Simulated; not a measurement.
# HgF2: a jump into a vacancy on the F sites, part 2 of 3

This session takes HgF2 and sets out to estimate the barrier for vacancy migration on the F sites.

DFT PBE+D3(BJ), scalar-relativistic, plane waves, PAW.

**4. The atom set half-way, relaxed in that symmetry**

The input, input.yaml:

```yaml
crystal:
  lattice:
    - [5.6071375356, 0.0, 5.6071375356]
    - [5.6071375356, 5.6071375356, 0.0]
    - [0.0, 5.6071375356, 5.6071375356]
  atoms:
    - { symbol: Hg, position: [0.5, 0.5, 0.0] }
    - { symbol: Hg, position: [0.5, 0.0, 0.0] }
    - { symbol: Hg, position: [0.0, 0.5, 0.0] }
    - { symbol: Hg, position: [0.0, 0.0, 0.0] }
    - { symbol: Hg, position: [0.5, 0.5, 0.5] }
    - { symbol: Hg, position: [0.5, 0.0, 0.5] }
    - { symbol: Hg, position: [0.0, 0.5, 0.5] }
    - { symbol: Hg, position: [0.0, 0.0, 0.5] }
    - { symbol: F, position: [0.125, 0.625, 0.125] }
    - { symbol: F, position: [0.625, 0.125, 0.125] }
    - { symbol: F, position: [0.625, 0.625, 0.125] }
    - { symbol: F, position: [0.125, 0.125, 0.625] }
    - { symbol: F, position: [0.125, 0.625, 0.625] }
    - { symbol: F, position: [0.625, 0.125, 0.625] }
    - { symbol: F, position: [0.625, 0.625, 0.625] }
    - { symbol: F, position: [0.375, 0.375, 0.375] }
    - { symbol: F, position: [0.375, 0.875, 0.375] }
    - { symbol: F, position: [0.875, 0.375, 0.375] }
    - { symbol: F, position: [1.0, 1.0, 0.25] }
    - { symbol: F, position: [0.375, 0.375, 0.875] }
    - { symbol: F, position: [0.375, 0.875, 0.875] }
    - { symbol: F, position: [0.875, 0.375, 0.875] }
    - { symbol: F, position: [0.875, 0.875, 0.875] }
total_charge: 1
basis:
  ecutwfc: 420
kpoints:
  mp_grid: { grid: [4, 4, 4] }
hamiltonian:
  xc: pbe
  dispersion: d3bj
scf:
  occupations: { method: gaussian, width: 0.05 }
output:
  forces: true
  stress: true
  eigenvalues: true
  write_density: true
  write_potential: true
  elf: true
  volumetric_format: npy
relax:
  adjacent_minimum: "off"
  f_tol: 0.02
  max_steps: 60
  escape_saddle: false
```

The run is started by

```sh
> dft run input.yaml --threads 4 --pin off --max-ram 9216MiB --backend cpu --events-out ev --progress --plain --runs-dir out
```

The log of the run:

```text
Warning: output.stress: scf.convergence.dr2_threshold = 1e-7 eV (the SCF's general default) is looser than the 2.3e-9 eV advised for a printed stress (1e-10 eV for each atom of the cell: 23). What an SCF threshold leaves in a stress goes as its square root, and in the free energy as the threshold itself, and one threshold admits the most on a small cell: of the crystals measured, under no hybrid functional and no lock of the moments, on runs that ended without the residual-converged pass, on stresses that held no estimate of that error, the worst erred by over 100 MPa in a component at 1e-7 eV an atom and by under 5 at 1e-10. Every solve of this run answers to scf.convergence.dr2_threshold, and the tensor of one is reported: a single SCF on the reported geometry and on this run's grids (its basis.xc_grid and basis.ecutrho_ratio typed), with scf.convergence.dr2_threshold at 2.3e-9 eV or tighter, prints it and tightens no other solve. Else set scf.convergence.dr2_threshold to 2.3e-9 eV or tighter. The threshold is an SCF's pass mark: one that does not reach it within its budget of iterations ends unconverged, or closes short of it on a stop that the run arms, and scf.convergence.dr2_threshold's page says what that costs each kind of run
Warning: RAYON_NUM_THREADS=4 ignored (pool sized by the plan → 4); use --threads N
[... 9 set-up lines as earlier in the session ...]
Crystal: 23 atoms, lattice volume = 352.577 Å³
Basis set: ecut = 420 eV, 6855 PW (Γ), exchange–correlation on 108×108×108 points (8 copies of the dense FFT grid, shifted against one another)
Bands: 159, of which v1, the nominal top of the filled ones, is band 132 counted from 1 (131 counted from 0)
Symmetry: 8 space group operations
Space group: Immm (ITA 71), of the structure as read, at distance tolerance 7.1e-5 Å
k-points: 18 of 64
[... 8 set-up lines as earlier in the session ...]
SCF iter   1: F=—  HF=-122633.576356 eV  |F-HF|=—  |Δ(HF+E_count)|=         —  Δρ=1.43e-2  dr2=6.56e-1  ethr=1.77e-3  ⟨swp⟩=5.3  Hψ=9969  notcnv=0  defer=149
preconditioner: auto → Resta (q_TF=auto, 2.600 Å⁻¹)  ε∞=5.0  [insulator: Δε(μ)=0.486 eV  Ē_g=14.035 eV  σ=0.050 eV  W_gap=1.00  n_scr=112 (ndim 8)  ℏωp=28.0 eV  f_vac=0.158  D(μ)=0.00/eV (n_scr^D=0)  ε∞_Penn≈5.0]
SCF iter   2: F=—  HF=-122633.350958 eV  |F-HF|=—  |Δ(HF+E_count)|=   2.25e-1  Δρ=3.86e-3  dr2=7.71e-2  ethr=2.49e-4  ⟨swp⟩=2.0  Hψ=4952  notcnv=0  defer=342
SCF iter   3: F=—  HF=-122633.334051 eV  |F-HF|=—  |Δ(HF+E_count)|=   1.69e-2  Δρ=1.72e-3  dr2=1.20e-2  ethr=2.92e-5  ⟨swp⟩=2.0  Hψ=4194  notcnv=0  defer=342
SCF iter   4: F=—  HF=-122633.334667 eV  |F-HF|=—  |Δ(HF+E_count)|=   6.15e-4  Δρ=8.84e-4  dr2=2.90e-3  ethr=4.54e-6  ⟨swp⟩=2.0  Hψ=4287  notcnv=0  defer=342
SCF iter   5: F=—  HF=-122633.334279 eV  |F-HF|=—  |Δ(HF+E_count)|=   3.88e-4  Δρ=3.15e-4  dr2=4.06e-4  ethr=1.10e-6  ⟨swp⟩=2.1  Hψ=4004  notcnv=0  defer=342
SCF iter   6: F=—  HF=-122633.334597 eV  |F-HF|=—  |Δ(HF+E_count)|=   3.18e-4  Δρ=3.67e-4  dr2=3.52e-4  ethr=1.54e-7  ⟨swp⟩=2.0  Hψ=4320  notcnv=0  defer=342
SCF iter   7: F=—  HF=-122633.334621 eV  |F-HF|=—  |Δ(HF+E_count)|=   2.42e-5  Δρ=7.08e-5  dr2=1.25e-5  ethr=1.33e-7  ⟨swp⟩=2.0  Hψ=4319  notcnv=0  defer=342
SCF iter   8: F=-122633.334634 eV  HF=-122633.334635 eV  |F-HF|=8.86e-7  |Δ(HF+E_count)|=   1.40e-5  Δρ=4.57e-5  dr2=5.30e-6  ethr=3.79e-9  ⟨swp⟩=14.9  Hψ=26348  notcnv=0
SCF 1 converged in 8 iterations: F = -122633.334634 eV  dr2 = 5.30e-6
relax step   1: F+E_penalty+E_count = -122633.33463437 eV  Δ(F+E_penalty+E_count) = +0.000e0 eV  max|allowed force component| = 2.617e0 eV/Å  Δτ_max = 0.0000 Å  (8 SCF iters, dr2 threshold 1.00e-5 eV, accepted)
[... 12 lines left out ...]
relax step   2: F+E_penalty+E_count = -122633.98543969 eV  Δ(F+E_penalty+E_count) = -6.508e-1 eV  max|allowed force component| = 2.859e-1 eV/Å  Δτ_max = 0.1365 Å  (7 SCF iters, dr2 threshold 1.00e-4 eV, accepted)
[... 9 lines left out ...]
relax step   3: F+E_penalty+E_count = -122634.07928394 eV  Δ(F+E_penalty+E_count) = -9.384e-2 eV  max|allowed force component| = 1.519e-1 eV/Å  Δτ_max = 0.0597 Å  (7 SCF iters, dr2 threshold 5.11e-6 eV, accepted)
[... 9 lines left out ...]
relax step   4: F+E_penalty+E_count = -122634.11187970 eV  Δ(F+E_penalty+E_count) = -3.260e-2 eV  max|allowed force component| = 1.652e-2 eV/Å  Δτ_max = 0.0610 Å  (7 SCF iters, dr2 threshold 1.44e-6 eV, accepted)
[... 7 lines left out ...]
relax step   5: F+E_penalty+E_count = -122634.11188003 eV  Δ(F+E_penalty+E_count) = -3.321e-7 eV  max|allowed force component| = 1.647e-2 eV/Å  Δτ_max = 0.0000 Å  (4 SCF iters, accepted)
SCF converged after 4 iterations
Free energy (F): -122634.111880 eV
Harris-Foulkes:  -122634.111880 eV  (|F-HF|=2.09e-8)
Internal energy: -122634.111880 eV  (E = F + TS)
E sigma→0 (E₀):  -122634.111880 eV
Fermi energy:    6.653235 eV
--- Per-component energies (eV) ---
  E_band       = -4086.480605
  E_kinetic    = 7875.397688
  E_local      = -31355.804753  (includes V_loc(G=0)·N_el)
  E_nonlocal   = 1718.085616
  E_hartree    = 12882.211771
  E_xc         = -2924.889865
  E_vxc        = -3585.477859  (∫ρ·V_xc dr)
  E_paw        = -82560.259196  (= ΣΔE_a)
  E_vpaw       = -4503.145524  (= ΣTr[D̂ρ^β])
  E_aug_tail   = 0.037383  (compensation charges beyond the density's cutoff)
  E_ewald      = -28265.177014
  E_disp       = -3.713510  (pairwise vdW)
  E_smearing   = -0.000000  (= −TS)
  E_closure    = 0.000000  (closes the sum)
  E_deformation_potential = 13.918115  (in the stress; not in F)
  Σ components = -122634.111880   (vs F -122634.111880, Δ=0.00e0)
--- Forces (eV/Å), atoms counted from 1 ---
  atom   1  Hg     0.00000000    -0.00443867    -0.00443867
  atom   2  Hg    -0.00414543     0.00561700    -0.00561700
  atom   3  Hg    -0.00414543    -0.00561700     0.00561700
  atom   4  Hg     0.00000000     0.01647044     0.01647044
  atom   5  Hg     0.00000000     0.00443867     0.00443867
  atom   6  Hg     0.00414543    -0.00561700     0.00561700
  atom   7  Hg     0.00414543     0.00561700    -0.00561700
  atom   8  Hg     0.00000000    -0.01647044    -0.01647044
  atom   9  F      0.01194824    -0.00580147     0.00132404
  atom  10  F      0.01194824     0.00132404    -0.00580147
  atom  11  F      0.00862443    -0.00000000    -0.00000000
  atom  12  F      0.00334410    -0.00000000     0.00000000
  atom  13  F      0.01194824    -0.00132404     0.00580147
  atom  14  F      0.01194824     0.00580147    -0.00132404
  atom  15  F      0.00259699    -0.00000000    -0.00000000
  atom  16  F     -0.00862443     0.00000000     0.00000000
  atom  17  F     -0.01194824    -0.00132404     0.00580147
  atom  18  F     -0.01194824     0.00580147    -0.00132404
  atom  19  F      0.00000000     0.00000000     0.00000000
  atom  20  F     -0.00259699     0.00000000     0.00000000
  atom  21  F     -0.01194824    -0.00580147     0.00132404
  atom  22  F     -0.01194824     0.00132404    -0.00580147
  atom  23  F     -0.00334410    -0.00000000    -0.00000000
  max |Σ_I F_I| component: 5.26e-18 eV/Å
--- Stress (GPa, compression-positive) ---
       -0.515110      -0.000000      -0.000000
       -0.000000       0.246878       0.237219
       -0.000000       0.237219       0.246878
  P = ⅓ Tr σ = -0.0071 GPa (-0.071 kbar)
--- Band table (eV; the first three rows and the last of 18) ---
  k-point 0: bands = ["-105.1635", "-105.1635", "-105.1635", "-105.1635", "-105.1224", "-105.1224", "-104.9330", "-104.9330", "-53.7236", "-53.7235", "-53.7229", "-53.7229", "-53.6844", "-53.6843", "-53.6840", "-53.6839", "-53.6814", "-53.6813", "-53.6804", "-53.6804", "-53.6606", "-53.6597", "-53.6526", "-53.6526", "-53.6507", "-53.6506", "-53.5017", "-53.4993", "-53.4752", "-53.4750", "-53.4493", "-53.4491", "-14.8760", "-14.6972", "-14.5736", "-14.4282", "-14.3727", "-14.3375", "-14.3157", "-14.3123", "-14.2733", "-14.2701", "-14.2489", "-14.2112", "-14.1810", "-14.1493", "-13.9914", "1.0356", "1.1519", "1.2053", "1.2321", "1.2342", "1.2414", "1.2776", "1.5364", "1.5670", "1.5857", "1.6064", "1.6871", "1.6890", "1.7120", "1.7835", "2.2576", "2.3105", "2.3578", "2.3852", "2.4115", "2.6075", "2.6103", "2.6511", "2.6761", "2.7208", "2.7919", "2.8306", "2.8480", "2.8998", "2.9243", "2.9246", "2.9363", "2.9438", "2.9470", "2.9874", "3.0042", "3.0059", "3.0291", "3.0799", "3.1779", "3.1842", "3.1979", "3.2196", "3.2537", "3.2568", "3.3289", "3.3468", "3.3615", "3.3998", "3.4202", "3.4837", "3.5485", "3.6197", "3.9237", "3.9385", "3.9730", "4.1008", "4.1477", "4.1674", "4.2194", "4.3636", "4.4079", "4.4791", "4.5702", "4.8178", "4.8775", "4.9885", "5.1306", "5.4232", "5.5044", "5.5254", "5.5724", "5.5983", "5.8058", "5.8803", "5.9336", "5.9520", "5.9936", "6.0053", "6.0090", "6.0579", "6.0648", "6.0857", "6.0894", "6.3710", "6.9048", "10.3211", "10.3478", "10.4417", "10.4814", "11.0206", "11.0713", "11.7021", "13.6976", "13.9033", "14.1869", "14.2321", "14.2378", "14.6990", "14.8270", "17.4499", "17.7415", "17.8713", "17.9044", "18.0496", "18.1504", "18.3901", "18.4638", "18.5159", "18.5962", "18.8292", "19.0122"]
[... 3 lines left out ...]
--- Relaxed structure (5 steps of the walk, 5 accepted, 0 SCFs on fresh bases) ---
  F+E_penalty+E_count = -122634.11188003 eV   max|allowed force component| = 1.647e-2 eV/Å
  atoms:
    - { symbol: Hg, position: [0.5, 0.5, 0.0005671790444969904] }
    - { symbol: Hg, position: [0.49862454888981367, -0.006412300388650843, 0.0038938757494186016] }
    - { symbol: Hg, position: [-0.006412300388650849, 0.49862454888981367, 0.0038938757494185964] }
    - { symbol: Hg, position: [0.0, 0.0, -0.02220062149637878] }
    - { symbol: Hg, position: [0.5, 0.5, 0.499432820955503] }
    - { symbol: Hg, position: [0.5013754511101862, 0.006412300388650871, 0.49610612425058137] }
    - { symbol: Hg, position: [0.006412300388650871, 0.5013754511101863, 0.49610612425058137] }
    - { symbol: Hg, position: [0.0, 0.0, 0.5222006214963788] }
    - { symbol: F, position: [0.12157197469324038, 0.6235213535946805, 0.13221622874989342] }
    - { symbol: F, position: [0.6235213535946804, 0.12157197469324038, 0.13221622874989342] }
    - { symbol: F, position: [0.6242451844498643, 0.6242451844498643, 0.12575481555013568] }
    - { symbol: F, position: [0.12719212230898364, 0.12719212230898358, 0.6228078776910164] }
    - { symbol: F, position: [0.12157197469324033, 0.6235213535946805, 0.6226904429621857] }
    - { symbol: F, position: [0.6235213535946805, 0.12157197469324033, 0.6226904429621857] }
    - { symbol: F, position: [0.6404006930456901, 0.6404006930456903, 0.6095993069543099] }
    - { symbol: F, position: [0.3757548155501357, 0.3757548155501357, 0.3742451844498643] }
    - { symbol: F, position: [0.3764786464053195, 0.8784280253067595, 0.36778377125010653] }
    - { symbol: F, position: [0.8784280253067595, 0.3764786464053195, 0.36778377125010653] }
    - { symbol: F, position: [1.0, 1.0, 0.25] }
    - { symbol: F, position: [0.3595993069543098, 0.35959930695430986, 0.89040069304569] }
    - { symbol: F, position: [0.37647864640531936, 0.8784280253067596, 0.8773095570378142] }
    - { symbol: F, position: [0.8784280253067596, 0.37647864640531936, 0.8773095570378142] }
    - { symbol: F, position: [0.8728078776910162, 0.8728078776910163, 0.8771921223089836] }
```

Run time: 2.1 min. Hardware: 4 threads of Arm Neoverse V1, shared host; peak memory 1.7 GiB.

Step by step:

| step | energy from step 1 (eV/cell) | largest force component (eV/Å) |
| --- | --- | --- |
| 1 | 0.0000 | 2.6169 |
| 2 | -0.6508 | 0.2859 |
| 3 | -0.7447 | 0.1519 |
| 4 | -0.7772 | 0.0165 |
| 5 | -0.7772 | 0.0165 |

Step 1 is the start.

Density in a lattice plane of the grid's cell (edges 7.93 and 7.93 Å, at 0.000 of the third edge), which holds Hg and F.

Ten even steps from '0' (0.04 e/Å³) to '9' (17.03 e/Å³):
```
873000000003663000000015
342000000000121000000001
000000000000000000000000
000000000000000000000000
000000000000000000000000
000000000000000000000000
000000000000000000000000
310000000012100000000024
851000000036630000000037
973000000026973000000015
343000000002664100000001
000000000000122000000000
000000000000000000000000
310000000000000000000013
840000000000000000000004
331000000000000000000001
000000000000000000000000
000000000022100000000000
310000000146620000000034
951000000037962000000037
```
Columns run along the first of these edges and rows up along the second, over one cell in 24 and 20 even steps from the bottom left corner. Atoms in the plane (fractional): Hg at (0.50, 0.00), Hg at (1.00, 0.98), Hg at (0.50, 0.50), Hg at (0.00, 0.52), F at (0.00, 0.25).

ELF in the same plane.

Ten even steps from '0' (0.02) to '9' (0.82):
```
876410221146666410110256
666521476213565411354125
344310378720123210377511
011100157751000000157630
002220002431013420002220
003675100000015775100111
311577301232102787301344
652145311456531267412566
865201101466664112201467
876410001367976410000356
666520110146666531000025
245411365113565531001211
511110478620123221003788
894000268851000000002899
489500024531013542000598
899820000000015886200049
588730012232102687401111
211210013556531156311454
652000013566664101102566
865300001467976310001467
```
Columns run along the first of these edges and rows up along the second, over one cell in 24 and 20 even steps from the bottom left corner. Atoms in the plane (fractional): Hg at (0.50, 0.00), Hg at (1.00, 0.98), Hg at (0.50, 0.50), Hg at (0.00, 0.52), F at (0.00, 0.25).

Both are smooth fields of the valence electrons: close to the nuclei they are not physical.

Outside the cores ELF peaks at 0.83 beside F, off the lines to its neighbours, 0.6 Å from F; 0.82 in the shell around F, 0.6 Å from F.

**5. Changed: preconditioner resta**

The input, input.yaml:

```yaml
crystal:
  lattice:
    - [5.6071375356, 0.0, 5.6071375356]
    - [5.6071375356, 5.6071375356, 0.0]
    - [0.0, 5.6071375356, 5.6071375356]
  atoms:
    - { symbol: Hg, position: [0.5, 0.5, 0.000567179] }
    - { symbol: Hg, position: [0.4986245489, -0.0064123004, 0.0038938757] }
    - { symbol: Hg, position: [-0.0064123004, 0.4986245489, 0.0038938757] }
    - { symbol: Hg, position: [0.0, 0.0, -0.0222006215] }
    - { symbol: Hg, position: [0.5, 0.5, 0.499432821] }
    - { symbol: Hg, position: [0.5013754511, 0.0064123004, 0.4961061243] }
    - { symbol: Hg, position: [0.0064123004, 0.5013754511, 0.4961061243] }
    - { symbol: Hg, position: [0.0, 0.0, 0.5222006215] }
    - { symbol: F, position: [0.1215719747, 0.6235213536, 0.1322162287] }
    - { symbol: F, position: [0.6235213536, 0.1215719747, 0.1322162287] }
    - { symbol: F, position: [0.6242451844, 0.6242451844, 0.1257548156] }
    - { symbol: F, position: [0.1271921223, 0.1271921223, 0.6228078777] }
    - { symbol: F, position: [0.1215719747, 0.6235213536, 0.622690443] }
    - { symbol: F, position: [0.6235213536, 0.1215719747, 0.622690443] }
    - { symbol: F, position: [0.640400693, 0.640400693, 0.609599307] }
    - { symbol: F, position: [0.3757548156, 0.3757548156, 0.3742451844] }
    - { symbol: F, position: [0.3764786464, 0.8784280253, 0.3677837713] }
    - { symbol: F, position: [0.8784280253, 0.3764786464, 0.3677837713] }
    - { symbol: F, position: [1.0, 1.0, 0.25] }
    - { symbol: F, position: [0.359599307, 0.359599307, 0.890400693] }
    - { symbol: F, position: [0.3764786464, 0.8784280253, 0.877309557] }
    - { symbol: F, position: [0.8784280253, 0.3764786464, 0.877309557] }
    - { symbol: F, position: [0.8728078777, 0.8728078777, 0.8771921223] }
total_charge: 1
basis:
  ecutwfc: 420
kpoints:
  mp_grid: { grid: [4, 4, 4] }
hamiltonian:
  xc: pbe
  dispersion: d3bj
scf:
  occupations: { method: gaussian, width: 0.05 }
  mixing: { preconditioner: resta }
output:
  forces: true
  eigenvalues: true
  stress: true
```

The run is started by

```sh
> dft run input.yaml --threads 4 --pin off --max-ram 9216MiB --backend cpu --events-out ev --progress --plain --runs-dir out
```

The log of the run (excerpt; [...] marks lines left out):

```text
Warning: RAYON_NUM_THREADS=4 ignored (pool sized by the plan → 4); use --threads N
[...]
[... 4 set-up lines as earlier in the session ...]
[...]
Crystal: 23 atoms, lattice volume = 352.577 Å³
[...]
  atom   5  Hg     0.00000000     0.00442375     0.00442375
  atom   6  Hg     0.00421473    -0.00563464     0.00563464
  atom   7  Hg     0.00421473     0.00563464    -0.00563464
  atom   8  Hg     0.00000000    -0.01654247    -0.01654247
[...]
--- Stress (GPa, compression-positive) ---
       -0.516772       0.000000      -0.000000
        0.000000       0.245018       0.237031
       -0.000000       0.237031       0.245018
  P = ⅓ Tr σ = -0.0089 GPa (-0.089 kbar)
--- Band table (eV; the first three rows and the last of 18) ---
[...]
```

Wall time 23 s (4 threads of Arm Neoverse V1, shared host); peak memory 1.7 GiB.

```tsv
run	ending	energy change	pressure (GPa)	gap (eV)	force (eV/Å)	cycles	time
step 4	converged	0	0.0	0.51	0.02	-	2.1 min
variant	converged	0.0 meV/atom	0.0	0.51	0.02	10	23 s
```

Same state: the changed mixing leaves the energy within 0.5 meV/atom.

**6. Relaxing the state after the jump**

input.yaml, as its differences from that of step 4:

```diff
@@ -24,3 +24,3 @@
     - { symbol: F, position: [0.875, 0.375, 0.375] }
-    - { symbol: F, position: [1.0, 1.0, 0.25] }
+    - { symbol: F, position: [1.125, 1.125, 0.125] }
     - { symbol: F, position: [0.375, 0.375, 0.875] }
@@ -50,3 +50,2 @@
   f_tol: 0.02
-  max_steps: 60
-  escape_saddle: false
+  max_steps: 50
```

The run is started by

```sh
> dft run input.yaml --threads 4 --pin off --max-ram 9216MiB --backend cpu --events-out ev --progress --plain --runs-dir out
```

The log of the run (excerpt; [...] marks lines left out):

```text
Warning: output.stress: scf.convergence.dr2_threshold = 1e-7 eV (the SCF's general default) is looser than the 2.3e-9 eV advised for a printed stress (1e-10 eV for each atom of the cell: 23). What an SCF threshold leaves in a stress goes as its square root, and in the free energy as the [...]
Warning: RAYON_NUM_THREADS=4 ignored (pool sized by the plan → 4); use --threads N
[...]
[... 3 set-up lines as earlier in the session ...]
[...]
    - { symbol: F, position: [0.37621811980655645, 0.3762181198065564, 0.37378188019344355] }
    - { symbol: F, position: [0.3762181198065564, 0.8737818801934434, 0.3737818801934436] }
    - { symbol: F, position: [0.8737818801934434, 0.3762181198065564, 0.3737818801934436] }
    - { symbol: F, position: [1.109493984386582, 1.109493984386582, 0.14050601561341813] }
    - { symbol: F, position: [0.375, 0.375, 0.8749999999999998] }
    - { symbol: F, position: [0.3762181198065564, 0.8737818801934434, 0.8762181198065564] }
    - { symbol: F, position: [0.8737818801934434, 0.3762181198065565, 0.8762181198065564] }
    - { symbol: F, position: [0.8737818801934434, 0.8737818801934433, 0.8762181198065564] }
```

It took 89 s on 4 threads of Arm Neoverse V1, shared host; peak memory 1.4 GiB.

Step by step:

```csv
step,energy from step 1 (eV/cell),largest force component (eV/Å)
1,0.0000,0.6984
2,-0.3610,0.2937
3,-0.4136,0.0740
4,-0.4236,0.0288
5,-0.4244,0.0066
```

Step 1 is the start.

Density in a lattice plane of the grid's cell (edges 7.93 and 7.93 Å, at 0.003 of the third edge), which holds Hg.

Ten even steps from '0' (0.01 e/Å³) to '9' (16.86 e/Å³):
```
774100000003663000000003
232000000000121000000000
000000000000000000000000
000000000000000000000000
000000000000000000000000
000000000000000000000000
000000000000000000000000
100000000122100000000012
630000000147620000000036
973000000037962000000026
564100000013653000000002
121000000000121000000000
000000000000000000000000
000000000000000000000000
000000000000000000000000
000000000000000000000000
000000000000000000000000
100000000012100000000011
520000000036620000000035
962000000027962000000027
```
Columns run along the first of these edges and rows up along the second, over one cell in 24 and 20 even steps from the bottom left corner. Atoms in the plane (fractional): Hg at (0.50, 0.00), Hg at (0.00, 0.99), Hg at (0.49, 0.50), Hg at (0.00, 0.50).

ELF in the same plane.

Ten even steps from '0' (0.01) to '9' (0.78):
```
776520110146776520110146
666521365114666421364114
234311378621233311378611
001100157741000000157740
013431002321013431012320
015885100100016996100010
212788311333114999611233
641256312566531489721466
765111102567763136521567
976410001468976311211367
776520110156776521000246
566421354114566431000124
222211378621222211000001
111100157741001110000000
257741013431015775200000
148996100000015999510111
115998301233202799721343
531377312566531167621466
664112102567764101211567
976310001467976410001467
```
Columns run along the first of these edges and rows up along the second, over one cell in 24 and 20 even steps from the bottom left corner. Atoms in the plane (fractional): Hg at (0.50, 0.00), Hg at (0.00, 0.99), Hg at (0.49, 0.50), Hg at (0.00, 0.50).

Both are smooth fields of the valence electrons: close to the nuclei they are not physical.

Maxima of ELF outside the ion cores: 0.82 in the shell around F, 0.5 Å from F.

[end of part 2 of 3]
